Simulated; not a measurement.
# TaOs3: single points about a listed cell

A set of self-consistent runs on TaOs3 under further strains and shifts, swapped elements, distortions that keep the symmetry, to map its energy surface near the listed cell.

Computed with an electronic-structure code (DFT PBE, scalar-relativistic, plane waves, PAW, unless a step's input says otherwise).

## Step 1: The system as given

Symmetry: P-6m2, No. 187, hexagonal system. Conventional cell: a = 2.788 Å, b = 2.788 Å, c = 9.087 Å, α = 90.00°, β = 90.00°, γ = 120.00°. Ta (site symmetry -6m2) has 6 Ta at 2.79 Å and 6 Os at 2.89 Å as nearest neighbours. Os (site symmetry -6m2) has 12 Os at 2.68 to 2.79 Å as nearest neighbours. Os (site symmetry 3m) has 9 Os at 2.68 to 2.79 Å and 3 Ta at 2.89 Å as nearest neighbours.

Coordinates:

```cif
data_structure
_symmetry_space_group_name_H-M 'P-6m2'
_symmetry_Int_Tables_number 187
_cell_length_a 2.7876
_cell_length_b 2.7876
_cell_length_c 9.0870
_cell_angle_alpha 90.000
_cell_angle_beta 90.000
_cell_angle_gamma 120.000
_cell_volume 61.15
loop_
_atom_site_label
_atom_site_type_symbol
_atom_site_symmetry_multiplicity
_atom_site_Wyckoff_symbol
_atom_site_fract_x
_atom_site_fract_y
_atom_site_fract_z
_atom_site_occupancy
Ta1 Ta 1 a 0.00000 0.00000 0.00000 1
Os1 Os 1 b 0.00000 0.00000 0.50000 1
Os2 Os 2 i 0.66667 0.33333 0.26479 1
```

The structure comes from the Materials Project (structure only).

## Step 2: A distortion of lower symmetry

Against the listed cell: strain xx, yy, zz, yz, xz, xy = +4.5, +3.7, +5.6, +0.0, +0.0, -0.7 %; atoms moved by 0.25 Å root mean square, at most 0.32 Å.

File input.yaml:

```yaml
crystal:
  lattice:
    - [2.9131734706, -0.0196250263, -0.0003902704]
    - [-1.4735825067, 2.5130675255, -0.0003842661]
    - [-0.0012721782, -0.0021808769, 9.5955856624]
  atoms:
    - { symbol: Ta, position: [0.6669291518, 0.3330708482, 0.0] }
    - { symbol: Os, position: [0.7091203172, 0.2908796828, 0.5] }
    - { symbol: Os, position: [0.2795185474, 0.6555680163, 0.2326698896] }
    - { symbol: Os, position: [0.3444319837, 0.7204814526, 0.7673301104] }
basis:
  ecutwfc: 420
kpoints:
  mp_grid: { grid: [14, 14, 4] }
hamiltonian:
  xc: pbe
scf:
  occupations: { method: gaussian, width: 0.1 }
output:
  forces: true
  stress: true
  eigenvalues: true
```

What it wrote:

```text
Warning: crystal.lattice misses the space group found at crystal.symmetry.tolerance 1.0e-5 in a digit that the deck types, which is why this is a warning: making the lattice exact moves one of its numbers by a whole unit of that number's last typed decimal, or more. The operation that it misses by the most changes a squared length by the fraction 4.96e-6. The run uses the lattice that is a stretch of the typed one, with no rotation, onto the one that keeps every operation to a double's rounding (on a very oblique basis the stretch itself rounds by more); the deck's lattice vector that moved farthest moved by 1.13e-5 Å. To run the lattice as typed, set crystal.symmetry.tolerance under 4.96e-6, the least fraction by which an operation that the lattice misses changes a squared length (the same key also sets how far an atom may lie from its image, so lowering it can lose operations that the atoms keep only within it), or set crystal.symmetry.detect: false (a key that needs symmetry detection or time reversal refuses this as the deck is read). crystal.lattice made exact, in Å and degrees: [[2.913172521175281, -0.019625582552879998, -0.0003872781452913448], [-1.47358249968652, 2.513068625854503, -0.0003872583553472331], [-0.0012623594897368054, -0.002186545737521854, 9.595585662406652]]. Pasted over the deck's crystal.lattice, beside positions in fractional coordinates, it runs the same cell (given as lengths and angles, that cell in the form's own orientation, a rigid turn of the misfit's size from the one run here, for which a checkpoint.post_process_only pass over this run's state can be refused: where this run relaxes nothing, give such a pass this deck's own crystal.lattice, as typed; behind a relaxation, as crystal.lattice, the state's own cell, identity.cell in its checkpoint.json), and a matrix so pasted ends this notice, except on a very skew basis of the lattice, where the rounding of the pasted numbers themselves can read as a misfit: the cell is then moved again, and that move is told again. The lattice as run is in this notice's lattice.as_run_ang field (Run.prep()["deck_notices"] in Python, the deck_notice line of an events file, deck_notices of dft run --dry-run=json, or deck_notices in record.json in the deck's checkpoint.write directory).
Warning: RAYON_NUM_THREADS=1 ignored (pool sized by the plan → 1); use --threads N
Engine: dft, x86_64-unknown-linux-gnu
Pseudopotentials: kind: paw
Pseudopotential: Ta, paw, valence charge 13, recommended cutoff 420 eV (normal), Ta.paw
Pseudopotential: Os, paw, valence charge 16, recommended cutoff 420 eV (normal), Os.paw
Functional definition: PBE
  parameter kappa = 0.804
  parameter beta = 0.06672455060314922
  exchange = pbe_x(kappa = kappa, mu = beta*pi^2/3)
  correlation = pbe_c(beta = beta)
Crystal: 4 atoms, lattice volume = 69.972 Å³
Basis set: ecut = 420 eV, 1377 PW (Γ), exchange–correlation on 40×40×144 points (8 copies of the dense FFT grid, shifted against one another)
Bands: 37, of which v1, the nominal top of the filled ones, is band 31 counted from 1 (30 counted from 0)
Symmetry: 2 space group operations
Space group: C2 (ITA 5), of the structure as read, at distance tolerance 4.1e-5 Å
k-points: 219 of 784 (time reversal used)
Non-local potential: Ta, projectors of the file, l = 0: 3, l = 1: 2, l = 2: 2, l = 3: 1
Non-local potential: Os, projectors of the file, l = 0: 3, l = 1: 2, l = 2: 2, l = 3: 1
PAW form: soft (Blöchl's): semilocal exchange-correlation on the pseudo side does not see the compensation charge
PAW one-centre angular grid: Ta, 590 points (default); XC on 64 Gauss nodes
PAW one-centre angular grid: Os, 590 points (default); XC on 64 Gauss nodes
Initial density: superposition of atomic densities (neutral atoms: chi_scale 0, normalization atom), corrected by the library's trained network
Initial wavefunctions: pseudopotential atomic-orbital guess
Functional: x = pbe(κ = 0.804, μ = 0.2195149727645171), c = pbe(β = 0.06672455060314922)
SCF iter   1: F=—  HF=-44083.584679 eV  |F-HF|=—  |Δ(HF+E_count)|=         —  Δρ=8.67e-3  dr2=1.27e-1  ethr=1.77e-3  ⟨swp⟩=4.6  Hψ=26010  notcnv=0
preconditioner: auto → Kerker (q_TF=auto, 2.667 Å⁻¹)  [metal: Δε(μ)=0.004 eV  Ē_g=4.579 eV  σ=0.100 eV  W_gap=0.02  n_scr=26 (ndim 8)  ℏωp=23.9 eV  f_vac=0.000  D(μ)=5.45/eV (n_scr^D=64)]
SCF iter   2: F=—  HF=-44083.582398 eV  |F-HF|=—  |Δ(HF+E_count)|=   2.28e-3  Δρ=4.81e-3  dr2=4.28e-2  ethr=2.08e-4  ⟨swp⟩=1.0  Hψ=9855  notcnv=0
SCF iter   3: F=—  HF=-44083.579855 eV  |F-HF|=—  |Δ(HF+E_count)|=   2.54e-3  Δρ=6.75e-4  dr2=8.62e-4  ethr=7.01e-5  ⟨swp⟩=2.2  Hψ=11062  notcnv=0
SCF iter   4: F=—  HF=-44083.579738 eV  |F-HF|=—  |Δ(HF+E_count)|=   1.17e-4  Δρ=1.93e-4  dr2=1.95e-5  ethr=1.41e-6  ⟨swp⟩=2.4  Hψ=10962  notcnv=0
SCF iter   5: F=—  HF=-44083.579744 eV  |F-HF|=—  |Δ(HF+E_count)|=   5.31e-6  Δρ=4.07e-5  dr2=1.25e-6  ethr=3.20e-8  ⟨swp⟩=2.1  Hψ=10928  notcnv=0
SCF iter   6: F=-44083.579744 eV  HF=-44083.579744 eV  |F-HF|=6.95e-9  |Δ(HF+E_count)|=   1.87e-8  Δρ=8.84e-6  dr2=4.85e-8  ethr=1.64e-10  ⟨swp⟩=7.6  Hψ=31510  notcnv=0
SCF 1 converged in 6 iterations: F = -44083.579744 eV  dr2 = 4.85e-8
SCF converged after 6 iterations
Free energy (F): -44083.579744 eV
Harris-Foulkes:  -44083.579744 eV  (|F-HF|=6.95e-9)
Internal energy: -44083.552211 eV  (E = F + TS)
E sigma→0 (E₀):  -44083.565977 eV
Entropy (-TS):   -0.027533 eV (-6.883 meV/atom)
Fermi energy:    19.528418 eV
--- Per-component energies (eV) ---
  E_band       = -557.630370
  E_kinetic    = 2036.271905
  E_local      = -3623.585990  (includes V_loc(G=0)·N_el)
  E_nonlocal   = 6.131020
  E_hartree    = 1404.008750
  E_xc         = -1010.878882
  E_vxc        = -1045.691280  (∫ρ·V_xc dr)
  E_paw        = -35429.901432  (= ΣΔE_a)
  E_vpaw       = -738.776823  (= ΣTr[D̂ρ^β])
  E_aug_tail   = -0.000060  (compensation charges beyond the density's cutoff)
  E_ewald      = -7465.597522
  E_smearing   = -0.027533  (= −TS)
  E_closure    = -0.000000  (closes the sum)
  Σ components = -44083.579744   (vs F -44083.579744, Δ=0.00e0)
--- Forces (eV/Å), atoms counted from 1 ---
  atom   1  Ta     0.00423179    -0.00244322    -0.00000000
  atom   2  Os    -0.62277690     0.35956041     0.00000000
  atom   3  Os     0.34697313    -0.11326511     1.88758939
  atom   4  Os     0.27157701    -0.24385499    -1.88758939
  max |Σ_I F_I| component: 5.04e-6 eV/Å
--- Stress (GPa, compression-positive) ---
      -25.243457       1.009105      -0.683582
        1.009105     -24.078244      -1.183998
       -0.683581      -1.183996     -30.775894
  P = ⅓ Tr σ = -26.6992 GPa (-266.992 kbar)
--- Band table (eV; the first three rows and the last of 219) ---
  k-point 0: bands = ["-66.6072", "-66.3510", "-66.3509", "-47.8190", "-26.0162", "-25.7438", "-25.7413", "-25.6781", "-25.6489", "-25.5781", "-25.5772", "-25.5636", "-25.5614", "-14.3960", "-13.8957", "-13.8602", "10.8108", "12.6405", "12.8612", "13.9298", "16.7233", "16.9874", "17.4649", "17.6756", "17.7151", "17.7848", "17.7862", "18.1188", "18.7834", "19.0116", "19.2834", "19.3687", "19.7269", "19.9442", "20.1060", "20.6461", "21.4816"]
  k-point 1: bands = ["-66.6072", "-66.3510", "-66.3508", "-47.8190", "-26.0158", "-25.7438", "-25.7414", "-25.6834", "-25.6439", "-25.5780", "-25.5772", "-25.5638", "-25.5612", "-14.3960", "-13.8957", "-13.8602", "10.9517", "12.0329", "13.3437", "13.9211", "16.6986", "17.2380", "17.4876", "17.6660", "17.7060", "17.7129", "17.8596", "18.1216", "18.7712", "18.9717", "19.2084", "19.4090", "19.6713", "19.7989", "20.0970", "20.4207", "21.4605"]
  k-point 2: bands = ["-66.6072", "-66.3510", "-66.3508", "-47.8190", "-26.0153", "-25.7438", "-25.7416", "-25.6876", "-25.6400", "-25.5780", "-25.5773", "-25.5639", "-25.5611", "-14.3960", "-13.8957", "-13.8602", "11.2577", "11.5181", "13.5757", "13.9021", "16.6911", "17.5201", "17.5660", "17.6468", "17.6823", "17.7261", "17.8757", "18.1400", "18.7343", "18.8622", "18.9445", "19.3986", "19.6997", "19.8617", "20.0841", "20.1709", "21.4361"]
  k-point 218: bands = ["-66.5842", "-66.3274", "-66.3273", "-47.7373", "-26.1151", "-25.9881", "-25.9589", "-25.9215", "-25.8321", "-25.6542", "-25.6505", "-25.6296", "-25.6088", "-14.8868", "-14.2512", "-14.0832", "13.9456", "14.1343", "14.6593", "14.7156", "15.6977", "15.9172", "16.4720", "16.9570", "17.8352", "18.2833", "18.3327", "19.4476", "20.3467", "20.5728", "20.6230", "21.5068", "21.5379", "21.5659", "22.0914", "22.9559", "23.7058"]
```

Wall time 16 s (1 thread of an x86-64 CPU, shared host); peak memory 0.69 GiB.

## Step 3: Substitution of an element, cell strained: Os → Au, first probe

Against the listed cell: Au takes all sites of Os, and lengths are scaled by 0.976 as a first guess of the size; strain xx, yy, zz, yz, xz, xy = -4.4, -4.4, +1.6, +0.0, +0.0, +0.0 %; atoms moved by 0.10 Å root mean square, at most 0.14 Å.

File input.yaml:

```yaml
crystal:
  lattice:
    - [2.6020856118, 0.0, 0.0]
    - [-1.3010428059, 2.2534722426, 0.0]
    - [0.0, 0.0, 9.0142874209]
  atoms:
    - { symbol: Ta, position: [0.66666667, 0.33333333, 0.0] }
    - { symbol: Au, position: [0.66666667, 0.33333333, 0.5] }
    - { symbol: Au, position: [0.33333333, 0.66666667, 0.2492229364] }
    - { symbol: Au, position: [0.33333333, 0.66666667, 0.7507770636] }
basis:
  ecutwfc: 420
kpoints:
  mp_grid: { grid: [9, 9, 2] }
hamiltonian:
  xc: pbe
scf:
  occupations: { method: gaussian, width: 0.1 }
output:
  forces: true
  stress: true
  eigenvalues: true
```

What it wrote:

```text
Warning: RAYON_NUM_THREADS=1 ignored (pool sized by the plan → 1); use --threads N
[... 3 set-up lines as earlier in the session ...]
Pseudopotential: Au, paw, valence charge 19, recommended cutoff 420 eV (normal), Au.paw
[... 5 set-up lines as earlier in the session ...]
Crystal: 4 atoms, lattice volume = 52.857 Å³
Basis set: ecut = 420 eV, 1057 PW (Γ), exchange–correlation on 36×36×128 points (8 copies of the dense FFT grid, shifted against one another)
Bands: 42, of which v1, the nominal top of the filled ones, is band 35 counted from 1 (34 counted from 0)
Symmetry: 12 space group operations
Space group: P-6m2 (ITA 187), of the structure as read, at distance tolerance 3.8e-5 Å
k-points: 24 of 162 (time reversal used)
[... 1 set-up line as earlier in the session ...]
Non-local potential: Au, projectors of the file, l = 0: 3, l = 1: 2, l = 2: 2, l = 3: 1
[... 2 set-up lines as earlier in the session ...]
PAW one-centre angular grid: Au, 590 points (default); XC on 64 Gauss nodes
[... 3 set-up lines as earlier in the session ...]
SCF iter   1: F=—  HF=-49375.438054 eV  |F-HF|=—  |Δ(HF+E_count)|=         —  Δρ=1.21e-2  dr2=8.43e-1  ethr=1.77e-3  ⟨swp⟩=6.3  Hψ=3561  notcnv=0  defer=7
preconditioner: auto → Kerker (q_TF=auto, 2.859 Å⁻¹)  [metal: Δε(μ)=0.068 eV  Ē_g=10.739 eV  σ=0.100 eV  W_gap=0.37  n_scr=14 (ndim 8)  ℏωp=31.5 eV  f_vac=0.000  D(μ)=2.50/eV (n_scr^D=26)]
SCF iter   2: F=—  HF=-49375.402042 eV  |F-HF|=—  |Δ(HF+E_count)|=   3.60e-2  Δρ=6.67e-3  dr2=2.61e-1  ethr=1.20e-3  ⟨swp⟩=1.0  Hψ=1200  notcnv=0  defer=7
SCF iter   3: F=—  HF=-49375.381352 eV  |F-HF|=—  |Δ(HF+E_count)|=   2.07e-2  Δρ=2.23e-3  dr2=2.10e-2  ethr=3.73e-4  ⟨swp⟩=1.7  Hψ=988  notcnv=0  defer=8
SCF iter   4: F=—  HF=-49375.378395 eV  |F-HF|=—  |Δ(HF+E_count)|=   2.96e-3  Δρ=7.72e-4  dr2=9.17e-4  ethr=2.99e-5  ⟨swp⟩=1.7  Hψ=1065  notcnv=0  defer=11
SCF iter   5: F=—  HF=-49375.378232 eV  |F-HF|=—  |Δ(HF+E_count)|=   1.63e-4  Δρ=1.93e-4  dr2=3.23e-5  ethr=1.31e-6  ⟨swp⟩=2.0  Hψ=1405  notcnv=0  defer=16
SCF iter   6: F=—  HF=-49375.378257 eV  |F-HF|=—  |Δ(HF+E_count)|=   2.48e-5  Δρ=5.62e-5  dr2=6.55e-6  ethr=4.61e-8  ⟨swp⟩=2.3  Hψ=1464  notcnv=0  defer=29
SCF iter   7: F=—  HF=-49375.378256 eV  |F-HF|=—  |Δ(HF+E_count)|=   4.57e-7  Δρ=1.56e-5  dr2=1.94e-7  ethr=9.36e-9  ⟨swp⟩=1.2  Hψ=978  notcnv=0  defer=29
SCF iter   8: F=-49375.378256 eV  HF=-49375.378256 eV  |F-HF|=1.52e-8  |Δ(HF+E_count)|=   1.99e-8  Δρ=5.38e-6  dr2=2.09e-8  ethr=1.43e-10  ⟨swp⟩=9.3  Hψ=3805  notcnv=0
SCF 1 converged in 8 iterations: F = -49375.378256 eV  dr2 = 2.09e-8
SCF converged after 8 iterations
Free energy (F): -49375.378256 eV
Harris-Foulkes:  -49375.378256 eV  (|F-HF|=1.52e-8)
Internal energy: -49375.360847 eV  (E = F + TS)
E sigma→0 (E₀):  -49375.369551 eV
Entropy (-TS):   -0.017409 eV (-4.352 meV/atom)
Fermi energy:    28.729927 eV
--- Per-component energies (eV) ---
  E_band       = -252.225598
  E_kinetic    = 2222.851407
  E_local      = -4926.108951  (includes V_loc(G=0)·N_el)
  E_nonlocal   = 238.458556
  E_hartree    = 2232.296308
  E_xc         = -919.187993
  E_vxc        = -1052.552011  (∫ρ·V_xc dr)
  E_paw        = -37519.189746  (= ΣΔE_a)
  E_vpaw       = -1199.467047  (= ΣTr[D̂ρ^β])
  E_aug_tail   = 0.004448  (compensation charges beyond the density's cutoff)
  E_ewald      = -10704.484877
  E_smearing   = -0.017409  (= −TS)
  E_closure    = -0.000000  (closes the sum)
  Σ components = -49375.378256   (vs F -49375.378256, Δ=0.00e0)
--- Forces (eV/Å), atoms counted from 1 ---
  atom   1  Ta    -0.00000000    -0.00000000     0.00000000
  atom   2  Au    -0.00000000    -0.00000000     0.00000000
  atom   3  Au    -0.00000000     0.00000000    -0.40501214
  atom   4  Au    -0.00000000     0.00000000     0.40501214
  max |Σ_I F_I| component: 1.11e-16 eV/Å
--- Stress (GPa, compression-positive) ---
      118.697868       0.000000       0.000000
        0.000000     118.697868       0.000000
        0.000000       0.000000      89.611051
  P = ⅓ Tr σ = 109.0023 GPa (1090.023 kbar)
--- Band table (eV; the first three rows and the last of 24) ---
  k-point 0: bands = ["-78.5575", "-78.5573", "-78.0657", "-38.9077", "-30.1616", "-30.1065", "-29.7806", "-29.7806", "-29.7796", "-29.7796", "-29.5465", "-29.3184", "-29.3184", "-5.9667", "-4.1883", "-4.1883", "15.7434", "17.3454", "17.8619", "19.9659", "21.5332", "21.5554", "21.8888", "21.8888", "21.9557", "21.9557", "22.3501", "22.3501", "23.9802", "23.9802", "24.5064", "24.5064", "24.9146", "25.4677", "25.4677", "26.5531", "29.3147", "29.3147", "33.8785", "33.8785", "34.1432", "40.3399"]
  k-point 1: bands = ["-78.5575", "-78.5573", "-78.0657", "-38.9077", "-30.1567", "-30.1119", "-29.7805", "-29.7805", "-29.7797", "-29.7797", "-29.5461", "-29.3184", "-29.3184", "-5.9668", "-4.1883", "-4.1883", "16.0833", "16.7227", "17.9973", "19.7813", "21.2051", "21.9171", "21.9171", "21.9188", "21.9188", "22.3563", "22.3563", "23.1008", "23.9752", "23.9752", "24.5165", "24.5519", "24.5519", "25.4199", "25.4199", "25.6438", "29.3236", "29.3236", "33.8864", "33.8864", "35.7262", "38.7464"]
  k-point 2: bands = ["-78.5530", "-78.5528", "-78.0612", "-38.8704", "-30.1482", "-30.0996", "-29.8481", "-29.8462", "-29.7967", "-29.7956", "-29.5401", "-29.3831", "-29.3342", "-5.9124", "-4.5432", "-4.2643", "16.2668", "17.8559", "18.3384", "20.3590", "21.2184", "21.3357", "21.7118", "21.7611", "22.2093", "22.2623", "22.3493", "22.7058", "23.3070", "23.7763", "24.2624", "24.4645", "24.6136", "25.4786", "25.7882", "27.8277", "28.7176", "29.9584", "33.6655", "33.6944", "34.2050", "40.9305"]
  k-point 23: bands = ["-78.5138", "-78.5138", "-78.0222", "-38.5388", "-30.1788", "-30.1692", "-30.1683", "-30.1652", "-30.0499", "-30.0273", "-29.7025", "-29.6851", "-29.5034", "-6.1111", "-6.0940", "-5.4234", "20.0108", "20.2273", "20.5618", "20.6039", "20.8672", "20.8808", "21.2853", "21.6347", "21.6752", "21.8006", "23.1302", "23.3179", "24.0904", "24.2010", "25.5289", "27.7086", "28.1980", "28.6000", "28.6466", "31.0918", "32.3712", "32.4011", "33.6300", "34.8032", "35.7382", "36.0376"]
```

Run time: 2.1 s. Hardware: 1 thread of an x86-64 CPU, shared host; peak memory 0.38 GiB.

(Continued in part 2 of 2.)
